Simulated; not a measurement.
# CH₅AlCl₂S: single points with varied inputs, part 2 of 2

Gaussian basis; the settings change from run to run. Earlier steps stand in the parts before.

## (7) HSE06/def2-TZVPP

This run has D3(BJ) dispersion, the search for lower states set to off.

Input file in.yaml:

```yaml
crystal:
  periodic: [false, false, false]
  atoms:
    - {symbol: C, position_ang: [-1.271563, 0.168987, 0.679157]}
    - {symbol: Al, position_ang: [-0.154446, 0.323167, -0.901000]}
    - {symbol: S, position_ang: [2.080026, -0.591361, -0.200029]}
    - {symbol: Cl, position_ang: [-0.458908, -1.043470, -2.494801]}
    - {symbol: Cl, position_ang: [0.576012, 2.239216, -1.447437]}
    - {symbol: H, position_ang: [-1.384839, -0.870715, 0.999059]}
    - {symbol: H, position_ang: [-0.876892, 0.748335, 1.518582]}
    - {symbol: H, position_ang: [-2.274952, 0.551403, 0.467883]}
    - {symbol: H, position_ang: [1.639075, -1.688206, 0.441888]}
    - {symbol: H, position_ang: [2.209587, 0.111444, 0.939599]}
basis:
  gaussian: {orbitals: def2-TZVPP}
hamiltonian: {xc: {name: HSE06}, dispersion: d3bj}
scf: {lower_state_search: off}
```

On the command line:

```bash
> dft run in.yaml --threads 4 --pin off --events-out ev --progress --plain --max-ram 10444MiB
```

What it wrote (excerpt; [...] marks lines left out):

```text
Functional definition: HSE06
  name "HSE06"
  cite "Heyd, Scuseria & Ernzerhof, J. Chem. Phys. 118, 8207 (2003) doi:10.1063/1.1564060"
  cite "Krukau, Vydrov, Izmaylov & Scuseria, J. Chem. Phys. 125, 224106 (2006) doi:10.1063/1.2404663"
  cite "Heyd & Scuseria, J. Chem. Phys. 120, 7274 (2004) doi:10.1063/1.1668634"
  cite "Ernzerhof & Perdew, J. Chem. Phys. 109, 3313 (1998) doi:10.1063/1.476928"
  cite "Perdew, Burke & Ernzerhof, Phys. Rev. Lett. 77, 3865 (1996) doi:10.1103/PhysRevLett.77.3865"
  parent pbe
[...]
  # The whole range is PBE's own exchange, as in plane waves. The composition of these papers is wPBEh.
[...]
1740 factors; their error is unknown
120 factors; integrals over basis functions are off by at most 4.3e-7 eV
[...]
mean field -43585.41037072 eV, -1601.7342878718 hartree, gradient 2.4e-6 eV, S^2 0.000000; 0 other end points of the search recorded, 0 dependent functions left out
reference -43585.41041513 eV, -1601.7342895036 hartree; 37, 37 occupied and 232, 232 virtual orbitals, 1740 factors
Total energy: -43585.65107651 eV, -1601.7431336465 hartree
Checks for a lower state left out: stability, starts, cluster_reference, orbital_swaps, neighbouring_geometries, increment
```

It took 2.7 s on 4 threads of Arm Neoverse V2, shared host; peak memory 0.72 GiB.

## (8) BLYP/aug-pcseg-2

Options: charge +1, multiplicity 2, high accuracy.

in.yaml: that of step 7 with these lines changed.

```diff
@@ -14,4 +14,7 @@
 basis:
-  gaussian: {orbitals: def2-TZVPP}
-hamiltonian: {xc: {name: HSE06}, dispersion: d3bj}
-scf: {lower_state_search: off}
+  gaussian: {orbitals: aug-pcseg-2}
+total_charge: 1
+magnetization: {spin_polarized: true, initial_magnetization: 1}
+hamiltonian: {xc: {name: BLYP}}
+accuracy: high
+output: {forces: true}
```

The command is unchanged.

What it wrote (excerpt; [...] marks lines left out):

```text
Functional definition: BLYP
  name "BLYP"
  cite "Becke, Phys. Rev. A 38, 3098 (1988) doi:10.1103/PhysRevA.38.3098"
  cite "Lee, Yang & Parr, Phys. Rev. B 37, 785 (1988) doi:10.1103/PhysRevB.37.785"
[...]
5613 factors; integrals over basis functions are off by at most 3.8e-9 eV
[...]
mean field -43593.40867382 eV, -1602.0282200892 hartree, gradient 9.0e-8 eV, S^2 0.752366; 8 other end points of the search recorded, 0 dependent functions left out
[...]
reference -43593.40874887 eV, -1602.0282228473 hartree; 37, 36 occupied and 324, 325 virtual orbitals, 5613 factors
Total energy: -43593.40874887 eV, -1602.0282228473 hartree
Atom 0 at    -1.271563     0.168987     0.679157 Å, force    -1.328664    -0.157571     1.777706 eV/Å
Atom 1 at    -0.154446     0.323167    -0.901000 Å, force     0.941827     0.047080    -1.051264 eV/Å
Atom 2 at     2.080026    -0.591361    -0.200029 Å, force     0.105215     0.058475    -0.336939 eV/Å
Atom 3 at    -0.458908    -1.043470    -2.494801 Å, force    -0.265900    -0.214945    -0.050313 eV/Å
Atom 4 at     0.576012     2.239216    -1.447437 Å, force    -0.103549     0.307145     0.112463 eV/Å
Atom 5 at    -1.384839    -0.870715     0.999059 Å, force     0.257587    -0.253485    -0.297226 eV/Å
Atom 6 at    -0.876892     0.748335     1.518582 Å, force     0.400756     0.194005    -0.156168 eV/Å
Atom 7 at    -2.274952     0.551403     0.467883 Å, force    -0.031674     0.167855    -0.492434 eV/Å
Atom 8 at     1.639075    -1.688206     0.441888 Å, force    -0.070891    -0.334052     0.173710 eV/Å
Atom 9 at     2.209587     0.111444     0.939599 Å, force     0.095294     0.185494     0.320465 eV/Å
Dipole moment:     0.153221    -0.378666     1.063923 e Å
```

Run time: 1.7 min. Hardware: 4 threads of Arm Neoverse V2, shared host; peak memory 4.9 GiB.

Largest force 2.225 eV/Å, ⟨S²⟩ 0.752.

## (9) r2SCAN0/aug-pcseg-2

This run has atoms shaken by 0.15 Å, D3(BJ) with three-body dispersion, high accuracy.

Input file in.yaml:

```yaml
crystal:
  periodic: [false, false, false]
  atoms:
    - {symbol: C, position_ang: [-1.246551, 0.214382, 0.636110]}
    - {symbol: Al, position_ang: [0.161814, 0.185633, -1.097534]}
    - {symbol: S, position_ang: [1.943052, -0.708757, 0.033042]}
    - {symbol: Cl, position_ang: [-0.342658, -0.750536, -2.418283]}
    - {symbol: Cl, position_ang: [0.652505, 1.974822, -1.645928]}
    - {symbol: H, position_ang: [-1.267064, -1.119280, 1.164713]}
    - {symbol: H, position_ang: [-0.721333, 0.815440, 1.461119]}
    - {symbol: H, position_ang: [-2.362196, 0.459066, 0.286777]}
    - {symbol: H, position_ang: [1.534215, -1.592358, 0.516975]}
    - {symbol: H, position_ang: [2.394492, 0.030080, 0.991585]}
basis:
  gaussian: {orbitals: aug-pcseg-2}
hamiltonian: {xc: {name: r2SCAN0}, dispersion: d3bjatm}
accuracy: high
```

Same command.

What it wrote (excerpt; [...] marks lines left out):

```text
Functional definition: r2SCAN0
  name "r2SCAN0"
  cite "Bursch, Neugebauer, Ehlert & Grimme, J. Chem. Phys. 156, 134105 (2022) doi:10.1063/5.0086040"
  cite "Furness, Kaplan, Ning, Perdew & Sun, J. Phys. Chem. Lett. 11, 8208 (2020) doi:10.1021/acs.jpclett.0c02405"
  cite "Furness, Kaplan, Ning, Perdew & Sun, J. Phys. Chem. Lett. 11, 9248 (2020) doi:10.1021/acs.jpclett.0c03077"
  parent r2scan
[...]
5616 factors; integrals over basis functions are off by at most 3.6e-9 eV
[...]
mean field -43592.50923469 eV, -1601.9951663109 hartree, gradient 7.6e-8 eV, S^2 0.000000; 0 other end points of the search recorded, 0 dependent functions left out
reference -43592.50923712 eV, -1601.9951664001 hartree; 37, 37 occupied and 324, 324 virtual orbitals, 5616 factors
Total energy: -43592.62538250 eV, -1601.9994346642 hartree
```

It took 61 s on 4 threads of Arm Neoverse V2, shared host; peak memory 4.8 GiB.

## (10) wB97X-V/pcseg-2

Set apart from the defaults: the search for lower states set to light.

Input file in.yaml:

```yaml
crystal:
  periodic: [false, false, false]
  atoms:
    - {symbol: C, position_ang: [-1.271563, 0.168987, 0.679157]}
    - {symbol: Al, position_ang: [-0.154446, 0.323167, -0.901000]}
    - {symbol: S, position_ang: [2.080026, -0.591361, -0.200029]}
    - {symbol: Cl, position_ang: [-0.458908, -1.043470, -2.494801]}
    - {symbol: Cl, position_ang: [0.576012, 2.239216, -1.447437]}
    - {symbol: H, position_ang: [-1.384839, -0.870715, 0.999059]}
    - {symbol: H, position_ang: [-0.876892, 0.748335, 1.518582]}
    - {symbol: H, position_ang: [-2.274952, 0.551403, 0.467883]}
    - {symbol: H, position_ang: [1.639075, -1.688206, 0.441888]}
    - {symbol: H, position_ang: [2.209587, 0.111444, 0.939599]}
basis:
  gaussian: {orbitals: pcseg-2}
hamiltonian: {xc: {name: wB97X-V}}
scf: {lower_state_search: light}
output: {forces: true}
```

Launched as before.

What it wrote (excerpt; [...] marks lines left out):

```text
Functional definition: wB97X-V
  name "wB97X-V"
  cite "Mardirossian & Head-Gordon, Phys. Chem. Chem. Phys. 16, 9904 (2014) doi:10.1039/C3CP54374A"
  cite "Becke, J. Chem. Phys. 107, 8554 (1997) doi:10.1063/1.475007"
  cite "Vydrov & Van Voorhis, J. Chem. Phys. 133, 244103 (2010) doi:10.1063/1.3521275"
[...]
      + integral(e_c_pw_opposite_spin*poly(b97_u_opposite, cos0, cos1)) + vv10(b, c)
1478 factors; their error is unknown
291 factors; integrals over basis functions are off by at most 4.1e-5 eV
[...]
mean field -43596.69717041 eV, -1602.1490701097 hartree, gradient 5.6e-5 eV, S^2 0.000000; 0 other end points of the search recorded, 0 dependent functions left out
[...]
reference -43596.69716780 eV, -1602.1490700138 hartree; 37, 37 occupied and 199, 199 virtual orbitals, 1478 factors
Total energy: -43596.69716780 eV, -1602.1490700138 hartree
Atom 0 at    -1.271563     0.168987     0.679157 Å, force     0.046537     0.005814    -0.062809 eV/Å
Atom 1 at    -0.154446     0.323167    -0.901000 Å, force     0.020823     0.033241    -0.126962 eV/Å
Atom 2 at     2.080026    -0.591361    -0.200029 Å, force    -0.023275    -0.047806     0.195431 eV/Å
Atom 3 at    -0.458908    -1.043470    -2.494801 Å, force    -0.014975     0.059435     0.056845 eV/Å
Atom 4 at     0.576012     2.239216    -1.447437 Å, force    -0.055364    -0.059161     0.016148 eV/Å
Atom 5 at    -1.384839    -0.870715     0.999059 Å, force    -0.010505    -0.017616     0.019427 eV/Å
Atom 6 at    -0.876892     0.748335     1.518582 Å, force    -0.001841     0.007502     0.026834 eV/Å
Atom 7 at    -2.274952     0.551403     0.467883 Å, force    -0.017034     0.001822     0.011195 eV/Å
Atom 8 at     1.639075    -1.688206     0.441888 Å, force     0.039198     0.040953    -0.059529 eV/Å
Atom 9 at     2.209587     0.111444     0.939599 Å, force     0.016436    -0.024184    -0.076580 eV/Å
Dipole moment:     0.480438    -0.430740     0.917430 e Å
```

It took 9.5 s on 4 threads of Arm Neoverse V2, shared host; peak memory 0.92 GiB.

Largest force 0.203 eV/Å, dipole 5.39 D.

## (11) All runs side by side

| level | charge | multiplicity | geometry | functions | energy (eV) | time |
| --- | --- | --- | --- | --- | --- | --- |
| LC-wPBE/cc-pVTZ-DK | 0 | 1 | relaxed | 236 | -43710.081 | 3.6 s |
| PBE-QIDH/pcseg-2 | 0 | 1 | shaken | 236 | -43576.641 | 20 s |
| B97/def2-TZVPP | -1 | 2 | shaken | 269 | -43595.463 | 19 s |
| B2GP-PLYP/def2-SVPD | 0 | 1 | relaxed | 165 | -43565.976 | 16 s |
| wB97X/ANO-RCC-VTZP | 0 | 1 | relaxed | 236 | -43722.673 | 38 s |
| HSE06/def2-TZVPP | 0 | 1 | relaxed | 269 | -43585.651 | 2.7 s |
| BLYP/aug-pcseg-2 | 1 | 2 | relaxed | 361 | -43593.409 | 1.7 min |
| r2SCAN0/aug-pcseg-2 | 0 | 1 | shaken | 361 | -43592.625 | 61 s |
| wB97X-V/pcseg-2 | 0 | 1 | relaxed | 236 | -43596.697 | 9.5 s |

## (12) Summary of results

What follows sums up all 2 parts.

```
                                         quantity                      value
                                             runs                          9
                                         quickest    HSE06/def2-TZVPP, 2.7 s
                                          slowest  BLYP/aug-pcseg-2, 1.7 min
spread of total energies, same state and geometry                   156.7 eV
                  dipole, same state and geometry             5.10 to 5.39 D
```

Run time spans a factor of 38, from HSE06/def2-TZVPP to BLYP/aug-pcseg-2. The jobs differ in tasks and options as well as level. Total energies at one charge and spin differ by 157 eV between levels, so only differences within one level mean anything. Some of these runs are scalar-relativistic and others not, which shifts the totals of all-electron atoms past neon by eV; core potentials, where a basis has them, take the core out of the total altogether. At the PBE0-D4/def2-TZVP geometry and in the same state, runs without warnings or point charges leave forces up to 0.37 eV/Å (B2GP-PLYP/def2-SVPD). At that geometry and state the dipole changes by 6 % between the lowest and highest value.
